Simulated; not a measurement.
# KLi: geometry and frequencies

Wanted for KLi: geometry and frequencies.

Method: the levels named in each step.

9 further runs of the same task are left out: 9 for a known fault of the program.

**Experimental background.**

“Efficient Creation of Ultracold Ground State ^6Li^40K Polar Molecules”, 2023, arxiv:2310.03300 reports, for the gas of KLi: dipole moment 3.1 ± 0.4 D.

The results are compared with them further down.

## 1. Starting point

Bond lengths: Li1–K2 3.391 Å.

Coordinates:

```xyz
2

Li    0.0000    0.0000   -0.2679
K     0.0000    0.0000    3.1230
```

## 2. Relaxation, B2PLYP/def2-TZVPP

The input, input.yaml:

```yaml
crystal:
  periodic: [false, false, false]
  atoms:
    - { symbol: Li, position_ang: [0.0, 0.0, -0.26793722] }
    - { symbol: K, position_ang: [0.0, 0.0, 3.12304722] }
basis:
  gaussian: { orbitals: def2-TZVPP }
hamiltonian:
  xc: { name: B2PLYP }
relax:
  f_tol: 0.002
  max_steps: 150
```

Launch:

```bash
$ dft run input.yaml --threads 1 --pin off --max-ram 2560MiB --backend cpu --events-out ev --progress --plain --runs-dir out
```

Log, cut to the lines that bear on the results:

```text
Warning: RAYON_NUM_THREADS=1 ignored (pool sized by the plan → 1); use --threads N
[...]
Functional definition: B2PLYP
[...]
510 factors; integrals over basis functions are off by at most 4.0e-4 eV
[...]
mean field -16522.62800542 eV, -607.1953797598 hartree, gradient 3.3e-6 eV, S^2 0.000000; 0 other end points of the search recorded, 0 dependent functions left out
5 core orbitals not correlated: weight in the atoms' cores, before any rotation towards them, 1.000 or more for the frozen orbitals, at most 0.000 for the correlated occupied ones
reference -16522.62811636 eV, -607.1953838365 hartree; 6, 6 occupied and 41, 41 virtual orbitals, 510 factors
second order -6.76692977 eV of doubles, -0.00000000 eV of singles
[...]
relax step   1: F+E_penalty+E_count = -16524.45507646 eV  Δ(F+E_penalty+E_count) = +0.000e0 eV  max|allowed force component| = 2.486e-2 eV/Å  Δτ_max = 0.0000 Å  (39 SCF iters, accepted)
[...]
relax step   2: F+E_penalty+E_count = -16524.45527700 eV  Δ(F+E_penalty+E_count) = -2.005e-4 eV  max|allowed force component| = 1.626e-2 eV/Å  Δτ_max = 0.0049 Å  (29 SCF iters, accepted)
[...]
relax step   3: F+E_penalty+E_count = -16524.45542373 eV  Δ(F+E_penalty+E_count) = -1.467e-4 eV  max|allowed force component| = 4.136e-4 eV/Å  Δτ_max = 0.0092 Å  (31 SCF iters, accepted)
510 factors; integrals over basis functions are off by at most 4.1e-4 eV
mean field -16522.62727749 eV, -607.1953530089 hartree, gradient 5.4e-7 eV, S^2 0.000000; 1 other end points of the search recorded, 0 dependent functions left out
5 core orbitals not correlated: weight in the atoms' cores, before any rotation towards them, 1.000 or more for the frozen orbitals, at most 0.000 for the correlated occupied ones
reference -16522.62738828 eV, -607.1953570802 hartree; 6, 6 occupied and 41, 41 virtual orbitals, 510 factors
second order -6.77091198 eV of doubles, -0.00000000 eV of singles
[...]
Total energy: -16524.45553451 eV, -607.2625402152 hartree
Atom 0 at     0.000000    -0.000000    -0.253854 Å, force    -0.000000    -0.000000    -0.000414 eV/Å
Atom 1 at    -0.000000     0.000000     3.108964 Å, force    -0.000000     0.000000     0.000414 eV/Å
Dipole moment:     0.000000     0.000000     0.591271 e Å
```

Run time: 5.6 s. Hardware: 1 thread of Intel Xeon 6975P-C (Granite Rapids), shared host; peak memory 0.14 GiB.

Relaxation path:

```
step  energy from step 1 (eV)  largest force component (eV/Å)
   1                   0.0000                          0.0249
   2                  -0.0002                          0.0163
   3                  -0.0003                          0.0004
```

Step 1 is the start.

Before: Bond lengths: Li1–K2 3.391 Å.

After: Bond lengths: Li1–K2 3.363 Å.

## 3. Frequencies, B2PLYP/def2-TZVPP

The input, input.yaml:

```yaml
crystal:
  periodic: [false, false, false]
  atoms:
    - { symbol: Li, position_ang: [0.0, 0.0, -0.2538536] }
    - { symbol: K, position_ang: [0.0, 0.0, 3.1089636] }
basis:
  gaussian: { orbitals: def2-TZVPP }
hamiltonian:
  xc: { name: B2PLYP }
phonons: {}
```

Launch:

```bash
$ dft run input.yaml --threads 1 --pin off --max-ram 2560MiB --backend cpu --events-out ev --progress --plain --runs-dir out
```

Log, cut to the lines that bear on the results:

```text
Warning: RAYON_NUM_THREADS=1 ignored (pool sized by the plan → 1); use --threads N
[...]
[... 1 set-up line as earlier in the session ...]
[...]
510 factors; integrals over basis functions are off by at most 4.1e-4 eV
[...]
mean field -16522.62727749 eV, -607.1953530088 hartree, gradient 3.4e-6 eV, S^2 0.000000; 0 other end points of the search recorded, 0 dependent functions left out
5 core orbitals not correlated: weight in the atoms' cores, before any rotation towards them, 1.000 or more for the frozen orbitals, at most 0.000 for the correlated occupied ones
reference -16522.62738828 eV, -607.1953570802 hartree; 6, 6 occupied and 41, 41 virtual orbitals, 510 factors
second order -6.77091200 eV of doubles, -0.00000000 eV of singles
[...]
510 factors; integrals over basis functions are off by at most 4.1e-4 eV
[...]
second order -6.77055133 eV of doubles, -0.00000000 eV of singles
[...]
510 factors; integrals over basis functions are off by at most 4.1e-4 eV
[...]
mean field -16522.62717585 eV, -607.1953492736 hartree, gradient 3.6e-6 eV, S^2 0.000000; 0 other end points of the search recorded, 0 dependent functions left out
5 core orbitals not correlated: weight in the atoms' cores, before any rotation towards them, 1.000 or more for the frozen orbitals, at most 0.000 for the correlated occupied ones
reference -16522.62728663 eV, -607.1953533445 hartree; 6, 6 occupied and 41, 41 virtual orbitals, 510 factors
second order -6.77127401 eV of doubles, -0.00000000 eV of singles
[...]
Total energy: -16524.45553452 eV, -607.2625402154 hartree
Atom 0 at     0.000000     0.000000    -0.253854 Å, force    -0.000000    -0.000000    -0.000414 eV/Å
Atom 1 at     0.000000     0.000000     3.108964 Å, force     0.000000     0.000000     0.000414 eV/Å
Dipole moment:     0.000000     0.000000     0.591271 e Å
Vibrations: 206.01 cm⁻¹, zero-point energy 0.012771 eV
```

Run time: 17 s. Hardware: 1 thread of Intel Xeon 6975P-C (Granite Rapids), shared host; peak memory 0.14 GiB.

Harmonic frequencies (cm⁻¹; negative: imaginary): 206.

## 4. Geometries side by side

| level | Li1–K2 (Å) | rotational constants (MHz) | dipole (D) | highest frequency (cm⁻¹) | CPU time |
| --- | --- | --- | --- | --- | --- |
| B2PLYP/def2-TZVPP | 3.3628 | 7516.7 | 2.84 | 206 | 5.6 s |

Constants are for the commonest isotopes at the equilibrium geometry; times are CPU times of the relaxations.

## 5. Results

| quantity | value |
| --- | --- |
| Li1–K2 at B2PLYP/def2-TZVPP | 3.363 Å |
| frequencies at B2PLYP/def2-TZVPP | 206 cm⁻¹ |

Against the measured dipole moment of KLi, 3.1 D (“Efficient Creation of Ultracold Ground State ^6Li^40K Polar Molecules”, 2023, arxiv:2310.03300), the calculated 2.84 D is off by -8.4 %. 2 values of this kind are on record (3.1 to 3.45 D); this one was drawn at random, those with a stated uncertainty first. That is B2PLYP/def2-TZVPP. No mode is imaginary, so the geometry is a minimum.
